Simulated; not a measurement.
# Al3Pd2: one candidate of a structure search

The task: take a trial cell of Al3Pd2 to zero force and stress.

Program: an electronic-structure code. Level of theory: DFT PBE, scalar-relativistic, plane waves, PAW. These are calculated values, not measurements.

### Step 1. The starting structure

The structure is tetragonal, space group P-4m2 (No. 115). Conventional cell: a = 3.288 Å, b = 3.288 Å, c = 6.094 Å, α = 90.00°, β = 90.00°, γ = 90.00°. Around Al (site symmetry -4m2) lie 4 Pd at 2.27 Å. Al (site symmetry 2mm) is surrounded by 5 Pd at 2.29 to 2.42 Å. Around Pd (site symmetry 2mm) lie 7 Al at 2.27 to 2.42 Å.

Coordinates:

```xyz
5
Lattice="3.2884 0.0000 0.0000 0.0000 3.2884 0.0000 0.0000 0.0000 6.0936" Properties=species:S:1:pos:R:3 pbc="T T T"
Al    0.0000    0.0000    0.0000
Al    1.6442    0.0000    3.8488
Al    0.0000    1.6442    2.2448
Pd    1.6442    0.0000    1.5600
Pd    0.0000    1.6442    4.5336
```

Recipe of the guess: species swapped into a database cell of P2Rh3 (P-4m2, No. 115), with Pd on the P sites and Al on the Rh sites. The dimensions are guesses.

### Step 2. The guess as it stands, on a coarse mesh

Contents of input.yaml:

```yaml
crystal:
  lattice:
    - [3.28837623, 0.0, 0.0]
    - [0.0, 3.28837623, 0.0]
    - [0.0, 0.0, 6.09358949]
  atoms:
    - { symbol: Al, position: [0.0, 0.0, 0.0] }
    - { symbol: Al, position: [0.5, 0.0, 0.63161503] }
    - { symbol: Al, position: [0.0, 0.5, 0.36838497] }
    - { symbol: Pd, position: [0.5, 0.0, 0.25600602] }
    - { symbol: Pd, position: [0.0, 0.5, 0.74399398] }
basis:
  ecutwfc: 420
kpoints:
  mp_grid: { grid: [6, 6, 4] }
hamiltonian:
  xc: pbe
scf:
  occupations: { method: gaussian, width: 0.1 }
  lower_state_search: "off"
output:
  forces: true
  stress: true
  eigenvalues: true
```

Launch:

```console
dft run input.yaml --threads 1 --pin off --max-ram 2560MiB --backend cpu --events-out ev --progress --plain --runs-dir out
```

The program printed, cut to the lines that bear on the results:

```text
Warning: RAYON_NUM_THREADS=1 ignored (pool sized by the plan → 1); use --threads N
[...]
Pseudopotentials: kind: paw
Pseudopotential: Al, paw, valence charge 3, recommended cutoff 420 eV (normal), Al.paw
Pseudopotential: Pd, paw, valence charge 18, recommended cutoff 420 eV (normal), Pd.paw
Functional definition: PBE
[...]
Crystal: 5 atoms, lattice volume = 65.893 Å³
Basis set: ecut = 420 eV, 1301 PW (Γ), exchange–correlation on 48×48×90 points (8 copies of the dense FFT grid, shifted against one another)
Bands: 28, of which v1, the nominal top of the filled ones, is band 23 counted from 1 (22 counted from 0)
Symmetry: 8 space group operations
Space group: P-4m2 (ITA 115), of the structure as read, at distance tolerance 4.0e-5 Å
k-points: 30 of 144 (time reversal used)
[...]
SCF iter   1: F=—  HF=-15557.523807 eV  |F-HF|=—  |Δ(HF+E_count)|=         —  Δρ=4.11e-3  dr2=7.55e-3  ethr=1.77e-3  ⟨swp⟩=6.5  Hψ=3909  notcnv=0
[...]
SCF iter   7: F=-15557.523602 eV  HF=-15557.523602 eV  |F-HF|=3.09e-8  |Δ(HF+E_count)|=   3.36e-9  Δρ=7.39e-6  dr2=4.34e-8  ethr=2.22e-10  ⟨swp⟩=6.9  Hψ=3324  notcnv=0
[...]
SCF converged after 7 iterations
Free energy (F): -15557.523602 eV
[...]
E sigma→0 (E₀):  -15557.516888 eV
Entropy (-TS):   -0.013428 eV (-2.686 meV/atom)
Fermi energy:    15.953196 eV
[...]
--- Forces (eV/Å), atoms counted from 1 ---
  atom   1  Al     0.00000000     0.00000000     0.00000000
  atom   2  Al     0.00000000     0.00000000     1.03714160
  atom   3  Al     0.00000000     0.00000000    -1.03714160
  atom   4  Pd     0.00000000     0.00000000    -0.26358293
  atom   5  Pd    -0.00000000     0.00000000     0.26358293
[...]
--- Stress (GPa, compression-positive) ---
       45.089998       0.000000      -0.000000
        0.000000      45.089998       0.000000
        0.000000       0.000000      72.366859
  P = ⅓ Tr σ = 54.1823 GPa (541.823 kbar)
--- Band table (eV; the first three rows and the last of 30) ---
[...]
```

Wall time 7.3 s (1 thread of Intel Xeon at 2.50GHz (Skylake/Cascade Lake), shared host); peak memory 0.33 GiB.

The probe gives pressure 54.2 GPa, largest force 1.04 eV/Å, gap on this mesh none (metal). A guess like this is first relaxed loosely on the coarse mesh.

### Step 3. Coarse relaxation

Edit input.yaml of step 2 so:

```diff
@@ -24 +24,6 @@
   eigenvalues: true
+relax:
+  adjacent_minimum: "off"
+  f_tol: 0.04
+  max_steps: 70
+  cell: { stress_tol: 0.4 }
```

Launch:

```console
dft run input.yaml --threads 1 --pin off --max-ram 2560MiB --backend cpu --events-out ev --progress --plain --runs-dir out
```

The program printed:

```text
Warning: RAYON_NUM_THREADS=1 ignored (pool sized by the plan → 1); use --threads N
Engine: dft, x86_64-unknown-linux-gnu
[... 4 set-up lines as earlier in the session ...]
  parameter kappa = 0.804
  parameter beta = 0.06672455060314922
  exchange = pbe_x(kappa = kappa, mu = beta*pi^2/3)
  correlation = pbe_c(beta = beta)
Crystal: 5 atoms, lattice volume = 65.893 Å³
Basis set: ecut = 420 eV, 1301 PW (Γ), exchange–correlation on 48×48×90 points (8 copies of the dense FFT grid, shifted against one another)
Bands: 28, of which v1, the nominal top of the filled ones, is band 23 counted from 1 (22 counted from 0)
[... 2 set-up lines as earlier in the session ...]
k-points: 30 of 144 (time reversal used)
Non-local potential: Al, projectors of the file, l = 0: 2, l = 1: 2, l = 2: 1
Non-local potential: Pd, projectors of the file, l = 0: 2, l = 1: 2, l = 2: 2, l = 3: 1
PAW form: soft (Blöchl's): semilocal exchange-correlation on the pseudo side does not see the compensation charge
PAW one-centre angular grid: Al, 110 points (default); XC on 64 Gauss nodes
PAW one-centre angular grid: Pd, 590 points (default); XC on 64 Gauss nodes
Initial density: superposition of atomic densities (neutral atoms: chi_scale 0, normalization atom), corrected by the library's trained network
Initial wavefunctions: pseudopotential atomic-orbital guess
Functional: x = pbe(κ = 0.804, μ = 0.2195149727645171), c = pbe(β = 0.06672455060314922)
SCF iter   1: F=—  HF=-15557.523807 eV  |F-HF|=—  |Δ(HF+E_count)|=         —  Δρ=4.11e-3  dr2=7.55e-3  ethr=1.77e-3  ⟨swp⟩=6.5  Hψ=3909  notcnv=0
preconditioner: auto → Kerker (q_TF=auto, 2.560 Å⁻¹)  [metal: Δε(μ)=0.009 eV  Ē_g=8.615 eV  σ=0.100 eV  W_gap=0.05  n_scr=16 (ndim 8)  ℏωp=24.6 eV  f_vac=0.000  D(μ)=2.66/eV (n_scr^D=16)]
SCF iter   2: F=—  HF=-15557.523842 eV  |F-HF|=—  |Δ(HF+E_count)|=   3.44e-5  Δρ=2.35e-3  dr2=2.99e-3  ethr=1.68e-5  ⟨swp⟩=1.7  Hψ=1183  notcnv=0
SCF iter   3: F=—  HF=-15557.523565 eV  |F-HF|=—  |Δ(HF+E_count)|=   2.77e-4  Δρ=5.57e-4  dr2=2.26e-4  ethr=6.65e-6  ⟨swp⟩=2.3  Hψ=1223  notcnv=0
SCF iter   4: F=—  HF=-15557.523521 eV  |F-HF|=—  |Δ(HF+E_count)|=   4.40e-5  Δρ=2.09e-4  dr2=3.25e-5  ethr=5.01e-7  ⟨swp⟩=2.2  Hψ=1240  notcnv=0
SCF iter   5: F=—  HF=-15557.523602 eV  |F-HF|=—  |Δ(HF+E_count)|=   8.15e-5  Δρ=6.54e-5  dr2=3.85e-6  ethr=7.23e-8  ⟨swp⟩=2.4  Hψ=1185  notcnv=0
SCF iter   6: F=—  HF=-15557.523602 eV  |F-HF|=—  |Δ(HF+E_count)|=   3.80e-7  Δρ=1.66e-5  dr2=2.94e-7  ethr=8.56e-9  ⟨swp⟩=2.4  Hψ=1225  notcnv=0
SCF iter   7: F=-15557.523602 eV  HF=-15557.523602 eV  |F-HF|=3.08e-8  |Δ(HF+E_count)|=   3.16e-9  Δρ=7.38e-6  dr2=4.34e-8  ethr=2.22e-10  ⟨swp⟩=6.9  Hψ=3324  notcnv=0
SCF 1 converged in 7 iterations: F = -15557.523602 eV  dr2 = 4.34e-8
relax step   1: F+E_penalty+E_count = -15557.52360175 eV  Δ(F+E_penalty+E_count) = +0.000e0 eV  max|allowed force component| = 1.037e0 eV/Å  Δτ_max = 0.0000 Å  P = +54.182 GPa  Ω = 65.893 Å³  (7 SCF iters, dr2 threshold 1.00e-7 eV, accepted)
Crystal: 5 atoms, lattice volume = 73.495 Å³
Basis set: ecut = 420 eV, 1449 PW (Γ), exchange–correlation on 48×48×90 points (8 copies of the dense FFT grid, shifted against one another)
Initial density: handed on by an earlier stage of this run
Initial wavefunctions: those handed on with the density
iter 1 solved again at ethr=7.53e-4 eV; its pass at ethr=3.10e-3 eV (dr2=3.39e-1 eV) is discarded
SCF iter   1: F=—  HF=-15559.556621 eV  |F-HF|=—  |Δ(HF+E_count)|=         —  Δρ=1.65e-2  dr2=3.45e-1  ethr=7.53e-4  ⟨swp⟩=1.0  Hψ=4402  notcnv=0
preconditioner: auto → Kerker (q_TF=auto, 2.514 Å⁻¹)  [metal: Δε(μ)=0.049 eV  Ē_g=8.027 eV  σ=0.100 eV  W_gap=0.26  n_scr=16 (ndim 8)  ℏωp=23.3 eV  f_vac=0.000  D(μ)=2.39/eV (n_scr^D=16)]
SCF iter   2: F=—  HF=-15559.478569 eV  |F-HF|=—  |Δ(HF+E_count)|=   7.81e-2  Δρ=7.69e-3  dr2=3.60e-2  ethr=7.53e-4  ⟨swp⟩=2.1  Hψ=1334  notcnv=0
SCF iter   3: F=—  HF=-15559.470440 eV  |F-HF|=—  |Δ(HF+E_count)|=   8.13e-3  Δρ=3.30e-3  dr2=9.49e-3  ethr=7.99e-5  ⟨swp⟩=1.1  Hψ=1139  notcnv=0
SCF iter   4: F=—  HF=-15559.468068 eV  |F-HF|=—  |Δ(HF+E_count)|=   2.37e-3  Δρ=5.41e-4  dr2=1.99e-4  ethr=2.11e-5  ⟨swp⟩=2.4  Hψ=1251  notcnv=0
SCF iter   5: F=—  HF=-15559.468180 eV  |F-HF|=—  |Δ(HF+E_count)|=   1.12e-4  Δρ=1.34e-4  dr2=2.14e-5  ethr=4.43e-7  ⟨swp⟩=2.5  Hψ=1267  notcnv=0
SCF iter   6: F=—  HF=-15559.468178 eV  |F-HF|=—  |Δ(HF+E_count)|=   1.99e-6  Δρ=4.18e-5  dr2=1.36e-6  ethr=4.76e-8  ⟨swp⟩=2.3  Hψ=1199  notcnv=0
SCF iter   7: F=-15559.468178 eV  HF=-15559.468178 eV  |F-HF|=3.05e-8  |Δ(HF+E_count)|=   9.50e-8  Δρ=1.40e-5  dr2=2.10e-7  ethr=1.11e-9  ⟨swp⟩=6.9  Hψ=3631  notcnv=0
SCF 2 converged in 7 iterations: F = -15559.468178 eV  dr2 = 2.10e-7
relax step   2: F+E_penalty+E_count = -15559.46817777 eV  Δ(F+E_penalty+E_count) = -1.945e0 eV  max|allowed force component| = 4.051e-1 eV/Å  Δτ_max = 0.0078 Å  P = +25.401 GPa  Ω = 73.495 Å³  energy of the carried Pulay correction = -4.532e-3 eV  (7 SCF iters, dr2 threshold 5.00e-7 eV, accepted)
Crystal: 5 atoms, lattice volume = 79.582 Å³
Basis set: ecut = 420 eV, 1555 PW (Γ), exchange–correlation on 48×48×90 points (8 copies of the dense FFT grid, shifted against one another)
iter 1 solved again at ethr=4.40e-4 eV; its pass at ethr=3.10e-3 eV (dr2=1.98e-1 eV) is discarded
SCF iter   1: F=—  HF=-15560.310737 eV  |F-HF|=—  |Δ(HF+E_count)|=         —  Δρ=1.24e-2  dr2=2.01e-1  ethr=4.40e-4  ⟨swp⟩=1.0  Hψ=4294  notcnv=0
preconditioner: auto → Kerker (q_TF=auto, 2.481 Å⁻¹)  [metal: Δε(μ)=0.066 eV  Ē_g=7.529 eV  σ=0.100 eV  W_gap=0.35  n_scr=16 (ndim 8)  ℏωp=22.4 eV  f_vac=0.000  D(μ)=2.66/eV (n_scr^D=16)]
SCF iter   2: F=—  HF=-15560.266861 eV  |F-HF|=—  |Δ(HF+E_count)|=   4.39e-2  Δρ=5.65e-3  dr2=1.60e-2  ethr=4.40e-4  ⟨swp⟩=2.0  Hψ=1331  notcnv=0
SCF iter   3: F=—  HF=-15560.263215 eV  |F-HF|=—  |Δ(HF+E_count)|=   3.65e-3  Δρ=2.56e-3  dr2=5.00e-3  ethr=3.55e-5  ⟨swp⟩=2.0  Hψ=1562  notcnv=0  defer=1
SCF iter   4: F=—  HF=-15560.261797 eV  |F-HF|=—  |Δ(HF+E_count)|=   1.42e-3  Δρ=3.60e-4  dr2=1.17e-4  ethr=1.11e-5  ⟨swp⟩=2.2  Hψ=1273  notcnv=0  defer=1
SCF iter   5: F=—  HF=-15560.261950 eV  |F-HF|=—  |Δ(HF+E_count)|=   1.53e-4  Δρ=7.41e-5  dr2=5.37e-6  ethr=2.60e-7  ⟨swp⟩=2.4  Hψ=1243  notcnv=0  defer=1
SCF iter   6: F=-15560.261950 eV  HF=-15560.261950 eV  |F-HF|=1.92e-8  |Δ(HF+E_count)|=   1.88e-8  Δρ=1.46e-5  dr2=1.42e-7  ethr=1.11e-9  ⟨swp⟩=7.2  Hψ=3717  notcnv=0
SCF 3 converged in 6 iterations: F = -15560.261950 eV  dr2 = 1.42e-7
relax step   3: F+E_penalty+E_count = -15560.26194954 eV  Δ(F+E_penalty+E_count) = -7.938e-1 eV  max|allowed force component| = 1.026e-1 eV/Å  Δτ_max = 0.0102 Å  P = +10.409 GPa  Ω = 79.582 Å³  energy of the carried Pulay correction = -7.821e-3 eV  (6 SCF iters, dr2 threshold 5.00e-7 eV, accepted)
[... from here on, the SCF cycles and remarks between the steps are left out ...]
relax step   4: F+E_penalty+E_count = -15560.54863015 eV  Δ(F+E_penalty+E_count) = -2.867e-1 eV  max|allowed force component| = 2.349e-2 eV/Å  Δτ_max = 0.0344 Å  P = +2.745 GPa  Ω = 83.516 Å³  energy of the carried Pulay correction = -9.806e-3 eV  (6 SCF iters, dr2 threshold 5.00e-7 eV, accepted)
relax step   5: F+E_penalty+E_count = -15560.65538161 eV  Δ(F+E_penalty+E_count) = -1.068e-1 eV  max|allowed force component| = 1.685e-1 eV/Å  Δτ_max = 0.0670 Å  P = +1.048 GPa  Ω = 83.311 Å³  energy of the carried Pulay correction = -9.705e-3 eV  (6 SCF iters, dr2 threshold 5.00e-7 eV, accepted)
relax step   6: F+E_penalty+E_count = -15560.66291489 eV  Δ(F+E_penalty+E_count) = -7.533e-3 eV  max|allowed force component| = 1.181e-1 eV/Å  Δτ_max = 0.0146 Å  P = -0.984 GPa  Ω = 83.972 Å³  energy of the carried Pulay correction = -1.003e-2 eV  (6 SCF iters, dr2 threshold 5.00e-7 eV, accepted)
relax step   7: F+E_penalty+E_count = -15560.66798948 eV  Δ(F+E_penalty+E_count) = -5.075e-3 eV  max|allowed force component| = 3.628e-3 eV/Å  Δτ_max = 0.0096 Å  P = -0.007 GPa  Ω = 83.511 Å³  energy of the carried Pulay correction = -9.804e-3 eV  (6 SCF iters, dr2 threshold 5.00e-7 eV, accepted)
relax step   8: F+E_penalty+E_count = -15560.78734976 eV  Δ(F+E_penalty+E_count) = -1.194e-1 eV  max|allowed force component| = 2.121e-2 eV/Å  Δτ_max = 0.0000 Å  P = +1.964 GPa  Ω = 83.511 Å³  stress off target by 4.84e0 GPa  SCF on the basis re-selected at this cell (its energy is not comparable with the rows above)  (7 SCF iters)
relax step   9: F+E_penalty+E_count = -15560.83407276 eV  Δ(F+E_penalty+E_count) = -4.672e-2 eV  max|allowed force component| = 1.268e-2 eV/Å  Δτ_max = 0.0219 Å  P = +0.465 GPa  Ω = 84.212 Å³  energy of the carried Pulay correction = -2.744e-4 eV  (6 SCF iters, dr2 threshold 5.00e-7 eV, accepted)
relax step  10: F+E_penalty+E_count = -15560.89662310 eV  Δ(F+E_penalty+E_count) = -6.255e-2 eV  max|allowed force component| = 1.433e-1 eV/Å  Δτ_max = 0.0429 Å  P = -0.271 GPa  Ω = 83.835 Å³  energy of the carried Pulay correction = -1.739e-4 eV  (7 SCF iters, dr2 threshold 5.00e-7 eV, accepted)
relax step  11: F+E_penalty+E_count = -15560.91081684 eV  Δ(F+E_penalty+E_count) = -1.419e-2 eV  max|allowed force component| = 1.165e-1 eV/Å  Δτ_max = 0.0167 Å  P = -0.068 GPa  Ω = 82.930 Å³  energy of the carried Pulay correction = +9.581e-5 eV  (7 SCF iters, dr2 threshold 5.00e-7 eV, accepted)
relax step  12: F+E_penalty+E_count = -15560.91730406 eV  Δ(F+E_penalty+E_count) = -6.487e-3 eV  max|allowed force component| = 2.995e-2 eV/Å  Δτ_max = 0.0193 Å  P = +0.252 GPa  Ω = 82.880 Å³  energy of the carried Pulay correction = +1.272e-4 eV  (6 SCF iters, dr2 threshold 5.00e-7 eV, accepted)
relax step  13: F+E_penalty+E_count = -15560.91791317 eV  Δ(F+E_penalty+E_count) = -6.091e-4 eV  max|allowed force component| = 7.619e-3 eV/Å  Δτ_max = 0.0016 Å  P = -0.164 GPa  Ω = 83.124 Å³  energy of the carried Pulay correction = +4.179e-5 eV  (5 SCF iters, dr2 threshold 5.00e-7 eV, accepted)
Basis set: ecut = 420 eV, 1635 PW (Γ), exchange–correlation on 48×48×120 points (8 copies of the dense FFT grid, shifted against one another)
iter 1 solved again at ethr=4.67e-8 eV; its pass at ethr=3.10e-3 eV (dr2=2.10e-5 eV) is discarded
SCF iter   1: F=—  HF=-15560.921228 eV  |F-HF|=—  |Δ(HF+E_count)|=         —  Δρ=2.83e-4  dr2=5.49e-6  ethr=4.67e-8  ⟨swp⟩=3.2  Hψ=6044  notcnv=0
preconditioner: auto → Kerker (q_TF=auto, 2.463 Å⁻¹)  [metal: Δε(μ)=0.101 eV  Ē_g=7.105 eV  σ=0.100 eV  W_gap=0.49  n_scr=18 (ndim 8)  ℏωp=21.9 eV  f_vac=0.000  D(μ)=2.52/eV (n_scr^D=18)]
SCF iter   2: F=—  HF=-15560.921302 eV  |F-HF|=—  |Δ(HF+E_count)|=   7.39e-5  Δρ=1.44e-4  dr2=2.09e-6  ethr=1.22e-8  ⟨swp⟩=2.9  Hψ=1638  notcnv=0
SCF iter   3: F=—  HF=-15560.921346 eV  |F-HF|=—  |Δ(HF+E_count)|=   4.36e-5  Δρ=3.99e-5  dr2=4.44e-7  ethr=4.64e-9  ⟨swp⟩=2.0  Hψ=1257  notcnv=0
SCF iter   4: F=—  HF=-15560.921347 eV  |F-HF|=—  |Δ(HF+E_count)|=   1.52e-6  Δρ=5.00e-6  dr2=6.88e-9  ethr=9.87e-10  ⟨swp⟩=2.7  Hψ=1588  notcnv=0
SCF iter   5: F=-15560.921347 eV  HF=-15560.921347 eV  |F-HF|=1.27e-11  |Δ(HF+E_count)|=   1.48e-8  Δρ=5.36e-7  dr2=1.79e-10  ethr=7.11e-12  ⟨swp⟩=4.5  Hψ=3010  notcnv=0
SCF 14 converged in 5 iterations: F = -15560.921347 eV  dr2 = 1.79e-10
relax step  14: F+E_penalty+E_count = -15560.92134725 eV  Δ(F+E_penalty+E_count) = -3.434e-3 eV  max|allowed force component| = 6.622e-3 eV/Å  Δτ_max = 0.0000 Å  P = -0.080 GPa  Ω = 83.124 Å³  stress off target by 1.29e-1 GPa  SCF on the basis re-selected at this cell (its energy is not comparable with the rows above)  (5 SCF iters)
basis re-selected at this cell: Δ(F+E_penalty+E_count) = -3.434e-3 eV, ΔP = +0.084 GPa vs the last step (what re-selecting the basis moved, of the pressure what is left beyond the Pulay correction that the steps carried, after the strain that the cell walked since its last selection, with what the two solves' SCF thresholds leave and, on support functions, any second-order correction that the steps lacked; it is no measure of the basis error at this ecutwfc). The dense FFT grid was sized anew with the basis: this SCF ran on 24×24×60 points, the steps before it on 24×24×50, so part of this shift can come from that change (see relax.cell in the input reference). This SCF's stress stands 1.29e-1 GPa from its target on what of the cell is left free (relax.cell.stress_tol is 4.00e-1 GPa) and its largest allowed force component is 6.62e-3 eV/Å (relax.f_tol is 4.00e-2 eV/Å): within both
SCF converged after 5 iterations
Free energy (F): -15560.921347 eV
Harris-Foulkes:  -15560.921347 eV  (|F-HF|=1.27e-11)
Internal energy: -15560.908736 eV  (E = F + TS)
E sigma→0 (E₀):  -15560.915041 eV
Entropy (-TS):   -0.012612 eV (-2.522 meV/atom)
Fermi energy:    11.668710 eV
--- Per-component energies (eV) ---
  E_band       = -537.687652
  E_kinetic    = 1098.359736
  E_local      = -5856.989705  (includes V_loc(G=0)·N_el)
  E_nonlocal   = 461.794817
  E_hartree    = 2470.854804
  E_xc         = -458.331475
  E_vxc        = -512.501582  (∫ρ·V_xc dr)
  E_paw        = -8902.114212  (= ΣΔE_a)
  E_vpaw       = -670.061470  (= ΣTr[D̂ρ^β])
  E_aug_tail   = 0.000391  (compensation charges beyond the density's cutoff)
  E_ewald      = -4374.483091
  E_smearing   = -0.012612  (= −TS)
  E_closure    = 0.000000  (closes the sum)
  Σ components = -15560.921347   (vs F -15560.921347, Δ=0.00e0)
--- Forces (eV/Å), atoms counted from 1 ---
  atom   1  Al    -0.00000000    -0.00000000     0.00000000
  atom   2  Al    -0.00000000     0.00000000    -0.00662151
  atom   3  Al     0.00000000     0.00000000     0.00662151
  atom   4  Pd     0.00000000     0.00000000     0.00209577
  atom   5  Pd     0.00000000     0.00000000    -0.00209577
  max |Σ_I F_I| component: 1.37e-17 eV/Å
--- Stress (GPa, compression-positive) ---
       -0.128977       0.000000      -0.000000
        0.000000      -0.128977      -0.000000
       -0.000000      -0.000000       0.018360
  P = ⅓ Tr σ = -0.0799 GPa (-0.799 kbar)
--- Band table (eV; the first three rows and the last of 30) ---
  k-point 0: bands = ["-73.3935", "-73.3935", "-39.1764", "-39.1756", "-39.1255", "-39.1255", "-39.0468", "-39.0468", "1.6388", "4.4482", "4.6230", "6.7381", "7.1825", "7.2072", "8.1260", "8.1969", "8.1969", "8.5659", "8.5659", "8.9029", "8.9212", "11.4909", "14.1679", "15.2960", "15.2960", "17.1981", "18.4057", "18.4057"]
  k-point 1: bands = ["-73.3935", "-73.3935", "-39.1763", "-39.1757", "-39.1255", "-39.1255", "-39.0468", "-39.0468", "1.7033", "3.7504", "5.4564", "6.6179", "7.1646", "7.2280", "8.2132", "8.2132", "8.3662", "8.5454", "8.5454", "8.9051", "8.9190", "10.5437", "15.2968", "15.4320", "15.4320", "17.2144", "17.5741", "17.5741"]
  k-point 2: bands = ["-73.3935", "-73.3935", "-39.1760", "-39.1760", "-39.1255", "-39.1255", "-39.0468", "-39.0468", "1.7795", "3.4208", "6.1036", "6.3076", "7.1560", "7.2387", "8.2318", "8.2318", "8.5227", "8.5227", "8.9083", "8.9157", "8.9774", "9.4428", "15.6128", "15.6128", "16.6170", "17.0913", "17.0913", "17.2684"]
  k-point 29: bands = ["-73.3895", "-73.3895", "-39.1691", "-39.1691", "-39.1627", "-39.1626", "-39.0823", "-39.0823", "5.9321", "5.9321", "6.4587", "6.6474", "6.8518", "7.5842", "7.7188", "7.7188", "9.6802", "9.6802", "9.7589", "10.1060", "10.7708", "11.2202", "11.2202", "11.9403", "12.3596", "12.3596", "15.2448", "16.1510"]
--- Relaxed structure (12 steps of the walk, 12 accepted, 2 SCFs on fresh bases) ---
  F+E_penalty+E_count = -15560.92134725 eV   max|allowed force component| = 6.622e-3 eV/Å   (the final SCF, on the basis selected at the relaxed cell)
  cell:  # Å, volume = 83.1244 Å³
    - [3.204715399501285, -6.271959508061477e-34, 3.763175704836886e-33]
    - [-1.567989877015369e-33, 3.204715399501285, 0.0]
    - [6.973425885643685e-33, 0.0, 8.09374699524286]
  atoms:
    - { symbol: Al, position: [5.3530978393245893e-33, 1.317895977777181e-82, -2.8468006891892e-20] }
    - { symbol: Al, position: [0.49999999999999994, 2.1382117680737565e-50, 0.6049322219362997] }
    - { symbol: Al, position: [-5.3062435912779826e-33, 0.49999999999999994, 0.3950677780637] }
    - { symbol: Pd, position: [0.49999999999999994, 2.1382117680737565e-50, 0.25219651965072154] }
    - { symbol: Pd, position: [4.064606018042959e-33, 0.49999999999999994, 0.747803480349278] }
```

Run time: 2.3 min. Hardware: 1 thread of Intel Xeon at 2.50GHz (Skylake/Cascade Lake), shared host; peak memory 0.38 GiB.

The steps of the relaxation:

```
step  E - E(step 1) (eV/cell)  largest force component (eV/Å)  pressure (GPa)  volume (Å³)
   1                   0.0000                          1.0371           54.18        65.89
   2                  -1.9446                          0.4051           25.40        73.49
   3                  -2.7383                          0.1026           10.41        79.58
   4                  -3.0250                          0.0235            2.74        83.52
   5                  -3.1318                          0.1685            1.05        83.31
   6                  -3.1393                          0.1181           -0.98        83.97
   7                  -3.1444                          0.0036           -0.01        83.51
   8                  -3.2637                          0.0212            1.96        83.51
   9                  -3.3105                          0.0127            0.46        84.21
  10                  -3.3730                          0.1433           -0.27        83.83
  11                  -3.3872                          0.1165           -0.07        82.93
  12                  -3.3937                          0.0299            0.25        82.88
  13                  -3.3943                          0.0076           -0.16        83.12
  14                  -3.3977                          0.0066           -0.08        83.12
```

Step 1 is the start. Steps 8, 14 each repeat the geometry before them on a plane-wave basis chosen anew, so the energy can jump there without any move.

|  | before | after | change |
| --- | --- | --- | --- |
| a (Å) | 3.288 | 3.205 | -2.5 % |
| b (Å) | 3.288 | 3.205 | -2.5 % |
| c (Å) | 6.094 | 8.094 | +32.8 % |
| volume (Å³/atom) | 13.18 | 16.62 | +26.2 % |
| shortest distance (Å) | 2.266 | 2.544 | +12.2 % |
| space group (0.01 Å) | P-4m2 | P-4m2 | same |

The run keeps the 8 symmetry operations of the start, so it could not have lowered the symmetry.

(Part 1 of 2 ends here.)
